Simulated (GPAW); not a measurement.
AgAu3:

```
Au Ag
1.0
     4.12163    0.00000    0.00000
     0.00000    4.12163    0.00000
     0.00000    0.00000    4.12163
Au Ag
3 1
Direct
  0.00000 0.00000 0.50000
  0.00000 0.50000 0.00000
  0.50000 0.00000 0.00000
  0.50000 0.50000 0.50000
```

The cell comes from a database or a generator and needn't be the stable form of this composition.

```yaml
Program: GPAW 26.7.0
Task: relaxation of cell and atoms
Functional: PBEsol
Potentials_or_basis: PAW data sets generated in the run's folder for this functional
Cutoff: 600 eV
Basis: pw
k_mesh: 7 × 7 × 7
Occupations: fermi-dirac, width 0.05 eV
Spin: no spin polarisation
```

At the start: pressure -3.7 GPa; volume 17.50 Å³/atom.

Task: How do energy, volume and symmetry change on relaxing?

Result: Over 4 steps the energy falls by 5.2 meV/atom and the volume is 17.06 Å³/atom (-2.5 %); space group Pm-3m (No. 221, to 0.05 Å).

Step by step:
```
step  energy change (eV)  largest force (eV/Å)  pressure (GPa)  volume (Å³)
   1              0.0000                0.0000           -3.68        70.02
   2             -0.0063                0.0000           -3.10        69.72
   3             -0.0207                0.0000            0.20        68.17
   4             -0.0207                0.0000           -0.01        68.26
```

Final structure:
```
Au Ag
1.0
     4.08684    0.00000    0.00000
     0.00000    4.08684    0.00000
     0.00000    0.00000    4.08684
Au Ag
3 1
Direct
  0.00000 0.00000 0.50000
  0.00000 0.50000 0.00000
  0.50000 0.00000 0.00000
  0.50000 0.50000 0.50000
```

Caveat: with this Au data set, volumes or pressures lay over 1.5 % or 2 GPa off other programs in two to four cells of ten; the real-space grid changes only in steps as the cell moves.

Time and hardware: the PBEsol cell relaxation behind this (4 atoms in its input) took 2.8 min on one thread of Arm Neoverse V1. The host was shared, so the time is rough.
